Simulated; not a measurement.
# CdSe (Hawleyite) (110): surface energy and levels, part 2 of 3

The task, for CdSe (Hawleyite): cut the (110) surface, relax it and get its surface energy and levels.

DFT PBEsol, scalar-relativistic, plane waves, PAW.

**4. Single point on the unrelaxed (110) slab**

The cell repeats along c, and a dipole correction in the vacuum removes the field between the copies.

input.yaml reads:

```yaml
crystal:
  lattice:
    - [4.3010612768, 0.0, 0.0]
    - [0.0, 6.0826191902, 0.0]
    - [0.0, 0.0, 25.7526531919]
  atoms:
    - { symbol: Cd, position: [0.5, 0.5, 0.2912321284] }
    - { symbol: Se, position: [0.0, 0.25, 0.2912321284] }
    - { symbol: Cd, position: [0.0, 0.0, 0.374739277] }
    - { symbol: Se, position: [0.5, 0.75, 0.374739277] }
    - { symbol: Cd, position: [0.5, 0.5, 0.4582464257] }
    - { symbol: Se, position: [0.0, 0.25, 0.4582464257] }
    - { symbol: Cd, position: [0.0, 0.0, 0.5417535743] }
    - { symbol: Se, position: [0.5, 0.75, 0.5417535743] }
    - { symbol: Cd, position: [0.5, 0.5, 0.625260723] }
    - { symbol: Se, position: [0.0, 0.25, 0.625260723] }
    - { symbol: Cd, position: [0.0, 0.0, 0.7087678716] }
    - { symbol: Se, position: [0.5, 0.75, 0.7087678716] }
basis:
  ecutwfc: 420
kpoints:
  mp_grid: { grid: [8, 6, 1] }
hamiltonian:
  xc: pbesol
scf:
  occupations: { method: gaussian, width: 0.05 }
output:
  forces: true
  stress: true
  eigenvalues: true
  write_density: true
  write_potential: true
  elf: true
  volumetric_format: npy
efield:
  axis: 3
  dipole_correction: true
```

Command:

```sh
$ dft run input.yaml --threads 2 --pin off --max-ram 5120MiB --backend cpu --events-out ev --progress --plain --runs-dir out
```

The program printed:

```text
Warning: RAYON_NUM_THREADS=2 ignored (pool sized by the plan → 2); use --threads N
Engine: dft, aarch64-unknown-linux-gnu
Pseudopotentials: kind: paw
Pseudopotential: Cd, paw, valence charge 20, recommended cutoff 420 eV (normal), Cd.paw
Pseudopotential: Se, paw, valence charge 16, recommended cutoff 420 eV (normal), Se.paw
Functional definition: PBEsol
  exchange = pbesol_x
  correlation = pbesol_c
Crystal: 12 atoms, lattice volume = 673.734 Å³
Basis set: ecut = 420 eV, 13173 PW (Γ), exchange–correlation on 60×90×360 points (8 copies of the dense FFT grid, shifted against one another)
Bands: 130, of which v1, the nominal top of the filled ones, is band 108 counted from 1 (107 counted from 0)
Symmetry: 2 space group operations
k-points: 20 of 48 (time reversal used)
Non-local potential: Cd, projectors of the file, l = 0: 3, l = 1: 2, l = 2: 2, l = 3: 1
Non-local potential: Se, projectors of the file, l = 0: 2, l = 1: 2, l = 2: 3, l = 3: 1
PAW form: soft (Blöchl's): semilocal exchange-correlation on the pseudo side does not see the compensation charge
PAW frozen core: Cd, regenerated for the run's functional, and the local potential with it (the file was generated under x = pbe(κ = 0.804, μ = 0.2195149727645171), c = pbe(β = 0.06672455060314922))
PAW frozen core: Se, regenerated for the run's functional, and the local potential with it (the file was generated under x = pbe(κ = 0.804, μ = 0.2195149727645171), c = pbe(β = 0.06672455060314922))
PAW one-centre angular grid: Cd, 590 points (default); XC on 64 Gauss nodes
PAW one-centre angular grid: Se, 590 points (default); XC on 64 Gauss nodes
Initial density: superposition of atomic densities (neutral atoms: chi_scale 0, normalization atom), corrected by the library's trained network
Initial wavefunctions: pseudopotential atomic-orbital guess
Functional: x = pbesol(κ = 0.804, μ = 0.12345679012345678), c = pbesol(β = 0.046)
SCF iter   1: F=—  HF=-81654.486734 eV  |F-HF|=—  |Δ(HF+E_count)|=         —  Δρ=2.95e-3  dr2=7.86e-2  ethr=1.77e-3  p=0.000 e·Å  D=9.04e-14 V/Å  ΔV_dip=-0.00 eV  dr2_dipole=1.35e-8  V_vac-E_F(+/−)=4.74/4.74 eV  ⟨swp⟩=7.2  Hψ=10308  notcnv=0  defer=184
efield: sawtooth ramp at fractional position 0.9500 (placed from the atoms, in the widest stretch of the axis that holds none; the zero of the levels goes with the place), width 0.1000; the density the first Hamiltonian is built on has a dipole p = 0.000 e·Å; the dipole correction subtracts the counter field D = 9.04e-14 V/Å, which shifts the + side's vacuum level by -0.00 eV against the − side's; the planar-averaged density in the ramp window peaks in size at 2.7e-5 e/Å³
preconditioner: auto → Resta (q_TF=auto, 2.257 Å⁻¹)  ε∞=2.7  [insulator: Δε(μ)=0.661 eV  Ē_g=11.287 eV  σ=0.050 eV  W_gap=1.00  n_scr=140 (ndim 8)  ℏωp=14.9 eV  f_vac=0.516  D(μ)=0.00/eV (n_scr^D=0)  ε∞_Penn≈2.7  vacuum switching on, ρ_ref=9.2e-3 e/Å³]
SCF iter   2: F=—  HF=-81654.465472 eV  |F-HF|=—  |Δ(HF+E_count)|=   2.13e-2  Δρ=8.80e-4  dr2=8.99e-3  ethr=3.64e-5  p=-0.000 e·Å  D=-1.43e-5 V/Å  ΔV_dip=0.00 eV  dr2_dipole=4.33e-8  V_vac-E_F(+/−)=4.83/4.83 eV  ⟨swp⟩=2.0  Hψ=4173  notcnv=0  defer=319
SCF iter   3: F=—  HF=-81654.464880 eV  |F-HF|=—  |Δ(HF+E_count)|=   5.92e-4  Δρ=4.50e-4  dr2=1.94e-3  ethr=4.16e-6  p=0.000 e·Å  D=1.72e-5 V/Å  ΔV_dip=-0.00 eV  dr2_dipole=3.25e-8  V_vac-E_F(+/−)=4.78/4.78 eV  ⟨swp⟩=2.0  Hψ=2641  notcnv=0  defer=319
SCF iter   4: F=—  HF=-81654.465217 eV  |F-HF|=—  |Δ(HF+E_count)|=   3.37e-4  Δρ=1.62e-4  dr2=3.16e-4  ethr=8.99e-7  p=-0.000 e·Å  D=-2.01e-5 V/Å  ΔV_dip=0.00 eV  dr2_dipole=5.57e-8  V_vac-E_F(+/−)=4.79/4.79 eV  ⟨swp⟩=2.0  Hψ=3241  notcnv=0  defer=319
SCF iter   5: F=—  HF=-81654.465326 eV  |F-HF|=—  |Δ(HF+E_count)|=   1.09e-4  Δρ=5.46e-5  dr2=2.48e-5  ethr=1.46e-7  p=0.000 e·Å  D=2.19e-5 V/Å  ΔV_dip=-0.00 eV  dr2_dipole=6.23e-8  V_vac-E_F(+/−)=4.78/4.78 eV  ⟨swp⟩=2.0  Hψ=3325  notcnv=0  defer=319
SCF iter   6: F=—  HF=-81654.465245 eV  |F-HF|=—  |Δ(HF+E_count)|=   8.09e-5  Δρ=1.54e-5  dr2=2.25e-6  ethr=1.15e-8  p=-0.000 e·Å  D=-4.52e-5 V/Å  ΔV_dip=0.00 eV  dr2_dipole=2.67e-7  V_vac-E_F(+/−)=4.78/4.78 eV  ⟨swp⟩=2.0  Hψ=3575  notcnv=0  defer=319
SCF iter   7: F=—  HF=-81654.465247 eV  |F-HF|=—  |Δ(HF+E_count)|=   2.14e-6  Δρ=6.75e-6  dr2=1.07e-6  ethr=1.04e-9  p=0.000 e·Å  D=6.70e-5 V/Å  ΔV_dip=-0.00 eV  dr2_dipole=5.87e-7  V_vac-E_F(+/−)=4.78/4.78 eV  ⟨swp⟩=2.0  Hψ=3978  notcnv=0  defer=319
SCF iter   8: F=—  HF=-81654.465247 eV  |F-HF|=—  |Δ(HF+E_count)|=   1.27e-7  Δρ=2.57e-6  dr2=2.06e-7  ethr=4.94e-10  p=-0.000 e·Å  D=-3.20e-5 V/Å  ΔV_dip=0.00 eV  dr2_dipole=1.31e-7  V_vac-E_F(+/−)=4.78/4.78 eV  ⟨swp⟩=2.0  Hψ=2655  notcnv=0  defer=319
SCF iter   9: F=-81654.465247 eV  HF=-81654.465247 eV  |F-HF|=1.69e-8  |Δ(HF+E_count)|=   3.49e-9  Δρ=9.97e-7  dr2=8.16e-9  ethr=4.63e-11  p=-0.000 e·Å  D=-2.79e-6 V/Å  ΔV_dip=0.00 eV  dr2_dipole=1.04e-9  V_vac-E_F(+/−)=4.78/4.78 eV  ⟨swp⟩=19.3  Hψ=19322  notcnv=0
SCF 1 converged in 9 iterations: F = -81654.465247 eV  dr2 = 8.16e-9
WARN: The output density's exchange-correlation potential varies sharply where the density is thin. Do not read a vacuum level from v_tot or v_xc, or from such a field of the output density. On a cell that repeats whose density bears no net charge and no dipole along the vacuum's axis use v_es (v_loc + v_h of the components); under efield.dipole_correction with no amplitude use v_es + v_field, which holds any external_charges[].barrier, or the levels of the report's work_function block, which leave it out; under a non-zero efield.amplitude the vacuum is tilted and has no level; on a cell that repeats and bears such a dipole with no correction it is tilted too, and efield.dipole_correction with no amplitude gives each side of its ramp a level where efield: is served; in a cell that repeats whose density bears a net charge (total_charge, or a fill off its count) it is curved and has none; of a slab under crystal.periodic whose density bears no net charge use v_es, which has a level on each side, short of where the two are joined; of another it falls or rises all the way out and has none; of a slab beside external_charges read slab_vacuum_level instead, which it has where they leave it neutral. The grid or the basis barely resolves most such structure, and the values can differ between equally converged runs; as a rule a tighter scf.convergence.dr2_threshold does not remove it. Where the density itself ripples (under the LDA too) a higher basis.ecutwfc lessens it. The files hold the spikes' plane waves up to the density's cutoff. Files: v_tot_of_output_density and the like, and their columns of v_z.tsv (output.write_potential); v_xc_of_output_density and the like, and their columns of v_comp_z.tsv (output.write_potential_components). Measured: with its Gaussian average of σ = 0.25 Å subtracted twice, the exchange-correlation potential is over 0.1 eV at 259 of the grid points where the equally averaged density (valence and model cores) is under 1e-3 e/Å³, and 0.196 eV at the most among them, at an averaged density of 9.4e-4 e/Å³. The input density's (outcome.potential() and, of a run that writes arrays, v_tot and v_xc) is over 0.1 eV, so measured, at 241 points of its own thin density, 0.195 eV at the most. See output.write_potential in the manual, Limitations
SCF converged after 9 iterations
Free energy (F): -81654.465247 eV
Harris-Foulkes:  -81654.465247 eV  (|F-HF|=1.69e-8)
Internal energy: -81654.465247 eV  (E = F + TS)
E sigma→0 (E₀):  -81654.465247 eV
Fermi energy:    1.466187 eV
Dipole field:    D = 0.000021 V/Å  (p = 0.000078 e·Å, saw-weighted, corrected)
Work function:   Φ+ = 4.7782 eV   Φ− = 4.7787 eV
Levels:          The Fermi level and band energies are counted from a zero that moves with the ramp; work functions are not
--- Per-component energies (eV) ---
  E_band       = -6704.434334
  E_kinetic    = 3737.711290
  E_local      = -214766.824912  (includes V_loc(G=0)·N_el)
  E_nonlocal   = -3336.057803
  E_hartree    = 105751.245377
  E_xc         = -1667.972179
  E_vxc        = -1908.325662  (∫ρ·V_xc dr)
  E_paw        = -35291.757928  (= ΣΔE_a)
  E_vpaw       = -1933.433071  (= ΣTr[D̂ρ^β])
  E_aug_tail   = -0.003543  (compensation charges beyond the density's cutoff)
  E_efield     = 0.000000  (sawtooth field / dipole correction)
  E_vefield    = 0.000000  (∫n·V_field dr)
  E_ewald      = 63911.091992
  E_core_change = 8.102461  (= ΣΔE_core)
  E_smearing   = -0.000000  (= −TS)
  E_closure    = -0.000000  (closes the sum)
  Σ components = -81654.465247   (vs F -81654.465247, Δ=0.00e0)
--- Forces (eV/Å), atoms counted from 1 ---
  atom   1  Cd     0.00000000    -0.84937134     0.83077796
  atom   2  Se     0.00000000     0.43395450    -0.65273880
  atom   3  Cd     0.00000000     0.18860713    -0.03937695
  atom   4  Se     0.00000000     0.26957391    -0.24976728
  atom   5  Cd     0.00000000    -0.07177639     0.06194939
  atom   6  Se     0.00000000     0.02902209     0.12391826
  atom   7  Cd     0.00000000    -0.07177777    -0.06192008
  atom   8  Se     0.00000000     0.02902263    -0.12394785
  atom   9  Cd     0.00000000     0.18860597     0.03940151
  atom  10  Se     0.00000000     0.26957474     0.24973866
  atom  11  Cd     0.00000000    -0.84938286    -0.83076791
  atom  12  Se     0.00000000     0.43395395     0.65272837
  max |Σ_I F_I| component: 6.57e-6 eV/Å
--- Stress (GPa, compression-positive) ---
       -0.633442       0.000000       0.000000
        0.000000      -0.585052      -0.000014
        0.000000      -0.000014      -0.106850
  P = ⅓ Tr σ = -0.4418 GPa (-4.418 kbar)
--- Band table (eV; the first three rows and the last of 20) ---
  k-point 0: bands = ["-100.5920", "-100.5919", "-100.4208", "-100.4208", "-100.3466", "-100.3466", "-61.7646", "-61.7646", "-61.6604", "-61.6603", "-61.6439", "-61.6438", "-61.5264", "-61.5264", "-61.5168", "-61.5168", "-61.5166", "-61.5166", "-61.4518", "-61.4518", "-61.4481", "-61.4481", "-61.4366", "-61.4365", "-45.7130", "-45.7129", "-45.7068", "-45.7067", "-45.7057", "-45.7057", "-45.6914", "-45.6914", "-45.6887", "-45.6886", "-45.6054", "-45.6053", "-45.6047", "-45.6047", "-45.6006", "-45.6006", "-45.5995", "-45.5995", "-45.5979", "-45.5979", "-45.2436", "-45.2435", "-45.2431", "-45.2430", "-45.1537", "-45.1536", "-45.1406", "-45.1406", "-45.1153", "-45.1152", "-11.4581", "-11.3228", "-11.1383", "-11.0235", "-10.5754", "-10.5748", "-6.8165", "-6.8095", "-6.7974", "-6.7930", "-6.7666", "-6.7563", "-6.7435", "-6.7183", "-6.6912", "-6.6813", "-6.6580", "-6.6440", "-6.6067", "-6.6050", "-6.5770", "-6.5732", "-6.5353", "-6.5242", "-6.5241", "-6.4632", "-6.4424", "-6.4258", "-6.3922", "-6.3833", "-6.3754", "-6.3675", "-6.3555", "-6.1891", "-6.0496", "-6.0268", "-2.9633", "-2.7748", "-2.4760", "-1.8544", "-1.1856", "-1.1855", "-0.8728", "-0.6266", "-0.5801", "-0.2625", "0.0455", "0.1692", "0.2425", "0.7129", "0.9038", "0.9726", "0.9976", "1.1018", "1.8305", "2.5967", "3.6258", "4.4145", "4.5353", "4.8267", "5.0747", "5.3804", "5.6908", "5.8895", "6.4022", "6.5937", "6.7448", "7.0655", "7.1261", "7.1753", "7.2094", "7.3240", "7.4782", "7.5103", "7.6257", "8.0241"]
  k-point 1: bands = ["-100.5920", "-100.5919", "-100.4208", "-100.4208", "-100.3466", "-100.3466", "-61.7646", "-61.7646", "-61.6604", "-61.6603", "-61.6439", "-61.6438", "-61.5264", "-61.5264", "-61.5168", "-61.5168", "-61.5166", "-61.5166", "-61.4518", "-61.4518", "-61.4481", "-61.4481", "-61.4365", "-61.4365", "-45.7130", "-45.7129", "-45.7068", "-45.7067", "-45.7057", "-45.7057", "-45.6914", "-45.6914", "-45.6887", "-45.6886", "-45.6053", "-45.6053", "-45.6047", "-45.6047", "-45.6006", "-45.6006", "-45.5995", "-45.5995", "-45.5979", "-45.5979", "-45.2436", "-45.2435", "-45.2431", "-45.2430", "-45.1537", "-45.1536", "-45.1406", "-45.1406", "-45.1153", "-45.1152", "-11.4299", "-11.3083", "-11.1432", "-11.0482", "-10.5798", "-10.5791", "-6.8094", "-6.8059", "-6.7903", "-6.7806", "-6.7626", "-6.7464", "-6.7444", "-6.7108", "-6.6947", "-6.6884", "-6.6547", "-6.6452", "-6.6192", "-6.5892", "-6.5884", "-6.5846", "-6.5347", "-6.5279", "-6.5212", "-6.4544", "-6.4362", "-6.4189", "-6.3938", "-6.3837", "-6.3677", "-6.3639", "-6.3556", "-6.2063", "-6.0881", "-6.0846", "-2.8749", "-2.8166", "-2.5829", "-2.0585", "-1.1986", "-0.9699", "-0.8282", "-0.5312", "-0.4325", "-0.1921", "-0.0359", "0.2083", "0.2707", "0.6837", "0.8129", "0.9136", "0.9671", "0.9953", "2.3265", "2.6524", "3.4969", "4.2138", "4.5419", "4.7335", "5.0155", "5.1925", "5.6858", "5.9847", "6.4661", "6.7060", "6.9430", "7.0216", "7.1911", "7.2797", "7.3045", "7.5001", "7.5023", "7.5498", "7.8080", "7.8958"]
  k-point 2: bands = ["-100.5920", "-100.5919", "-100.4208", "-100.4208", "-100.3466", "-100.3466", "-61.7646", "-61.7646", "-61.6604", "-61.6603", "-61.6439", "-61.6438", "-61.5264", "-61.5264", "-61.5168", "-61.5168", "-61.5166", "-61.5166", "-61.4518", "-61.4518", "-61.4481", "-61.4481", "-61.4365", "-61.4365", "-45.7130", "-45.7129", "-45.7068", "-45.7067", "-45.7057", "-45.7057", "-45.6914", "-45.6914", "-45.6887", "-45.6886", "-45.6053", "-45.6053", "-45.6047", "-45.6047", "-45.6006", "-45.6006", "-45.5995", "-45.5995", "-45.5979", "-45.5979", "-45.2436", "-45.2435", "-45.2431", "-45.2430", "-45.1537", "-45.1536", "-45.1406", "-45.1406", "-45.1153", "-45.1152", "-11.3552", "-11.2750", "-11.1591", "-11.1144", "-10.5886", "-10.5878", "-6.7982", "-6.7981", "-6.7706", "-6.7623", "-6.7419", "-6.7313", "-6.7292", "-6.7037", "-6.6999", "-6.6960", "-6.6560", "-6.6490", "-6.6366", "-6.6268", "-6.5978", "-6.5578", "-6.5332", "-6.5309", "-6.5035", "-6.4472", "-6.4220", "-6.4086", "-6.3951", "-6.3811", "-6.3578", "-6.3556", "-6.3399", "-6.2988", "-6.1765", "-6.1565", "-2.9712", "-2.9029", "-2.3325", "-2.2840", "-1.6086", "-0.9072", "-0.4516", "-0.2650", "-0.2628", "0.0001", "0.1606", "0.3282", "0.3965", "0.5315", "0.7014", "0.7101", "0.8096", "0.8437", "2.8866", "2.8989", "3.5617", "3.8219", "4.3179", "4.6290", "4.8383", "5.0767", "5.7127", "6.2066", "6.4408", "6.7129", "7.0005", "7.2161", "7.3471", "7.4238", "7.6593", "7.6762", "7.6844", "7.7455", "7.8550", "7.9439"]
  k-point 19: bands = ["-100.5920", "-100.5919", "-100.4208", "-100.4208", "-100.3466", "-100.3466", "-61.7646", "-61.7646", "-61.6604", "-61.6603", "-61.6441", "-61.6440", "-61.5264", "-61.5264", "-61.5168", "-61.5168", "-61.5167", "-61.5167", "-61.4518", "-61.4518", "-61.4483", "-61.4482", "-61.4365", "-61.4365", "-45.7129", "-45.7129", "-45.7068", "-45.7067", "-45.7058", "-45.7057", "-45.6915", "-45.6915", "-45.6886", "-45.6886", "-45.6053", "-45.6053", "-45.6047", "-45.6047", "-45.6006", "-45.6006", "-45.5995", "-45.5994", "-45.5980", "-45.5979", "-45.2435", "-45.2434", "-45.2431", "-45.2430", "-45.1537", "-45.1536", "-45.1407", "-45.1406", "-45.1153", "-45.1152", "-11.1476", "-11.1475", "-11.0490", "-11.0490", "-10.4680", "-10.4679", "-6.7712", "-6.7712", "-6.7153", "-6.7152", "-6.6833", "-6.6832", "-6.6575", "-6.6574", "-6.6461", "-6.6461", "-6.6110", "-6.6110", "-6.5894", "-6.5894", "-6.5422", "-6.5421", "-6.4501", "-6.4501", "-6.4267", "-6.4266", "-6.4016", "-6.4016", "-6.3467", "-6.3466", "-6.1773", "-6.1773", "-6.0658", "-6.0658", "-5.9797", "-5.9797", "-3.2150", "-3.2150", "-2.9704", "-2.9704", "-2.6331", "-2.6330", "-1.0896", "-1.0896", "-0.8674", "-0.8674", "-0.4270", "-0.4270", "-0.1680", "-0.1679", "0.2325", "0.2325", "0.6781", "0.6781", "3.0067", "3.0068", "4.3801", "4.3802", "5.4690", "5.4690", "6.3436", "6.3436", "6.4345", "6.4346", "6.9807", "6.9807", "7.1801", "7.1801", "7.4871", "7.4871", "7.8142", "7.8142", "8.2275", "8.2275", "8.4856", "8.4857"]
```

Wall time 2.4 min (2 threads of Arm Neoverse V1, shared host); peak memory 1.8 GiB.

Read from this run: gap on the mesh 0.73 eV; ionisation potential 5.14 eV; electron affinity 4.41 eV.

Density in a lattice plane of the grid's cell (edges 6.08 and 25.75 Å, at 0.000 of the third edge), which holds Se and Cd.

Values in e/Å³, 12 rows by 6 columns:
```
0.00 0.00 0.00 0.00 0.00 0.00
0.00 0.00 0.00 0.00 0.00 0.00
0.47 0.06 0.00 0.00 0.01 0.08
0.39 0.44 0.29 0.04 0.02 0.07
0.45 0.43 0.28 0.04 0.02 0.08
0.47 0.44 0.30 0.04 0.02 0.08
0.46 0.44 0.29 0.04 0.02 0.08
0.43 0.42 0.30 0.05 0.02 0.08
0.03 0.33 0.30 0.04 0.01 0.00
0.00 0.00 0.00 0.00 0.00 0.00
0.00 0.00 0.00 0.00 0.00 0.00
0.00 0.00 0.00 0.00 0.00 0.00
```
Columns run along the first of these edges and rows up along the second, over one cell in 6 and 12 even steps from the bottom left corner. Atoms in the plane (fractional): Se at (0.25, 0.29), Cd at (0.00, 0.37), Se at (0.25, 0.46), Cd at (0.00, 0.54), Se at (0.25, 0.63), Cd at (0.00, 0.71).

ELF in the same plane.

Values, 12 rows by 6 columns:
```
0.00 0.00 0.00 0.00 0.00 0.00
0.00 0.00 0.00 0.00 0.00 0.00
0.25 0.13 0.01 0.00 0.03 0.17
0.19 0.65 0.68 0.13 0.02 0.12
0.20 0.60 0.67 0.13 0.02 0.15
0.20 0.62 0.68 0.13 0.02 0.14
0.20 0.62 0.67 0.13 0.02 0.15
0.20 0.62 0.76 0.21 0.02 0.15
0.65 0.87 0.73 0.26 0.03 0.01
0.02 0.03 0.01 0.00 0.00 0.00
0.00 0.00 0.00 0.00 0.00 0.00
0.00 0.00 0.00 0.00 0.00 0.00
```
Columns run along the first of these edges and rows up along the second, over one cell in 6 and 12 even steps from the bottom left corner. Atoms in the plane (fractional): Se at (0.25, 0.29), Cd at (0.00, 0.37), Se at (0.25, 0.46), Cd at (0.00, 0.54), Se at (0.25, 0.63), Cd at (0.00, 0.71).

Both are smooth fields of the valence electrons: close to the nuclei they are not physical.

The highest ELF values outside the cores: 0.88 beside Se, off the lines to its neighbours, 0.9 Å from Se; 0.82 in the shell around Se, 0.8 Å from Se.

[end of part 2 of 3]
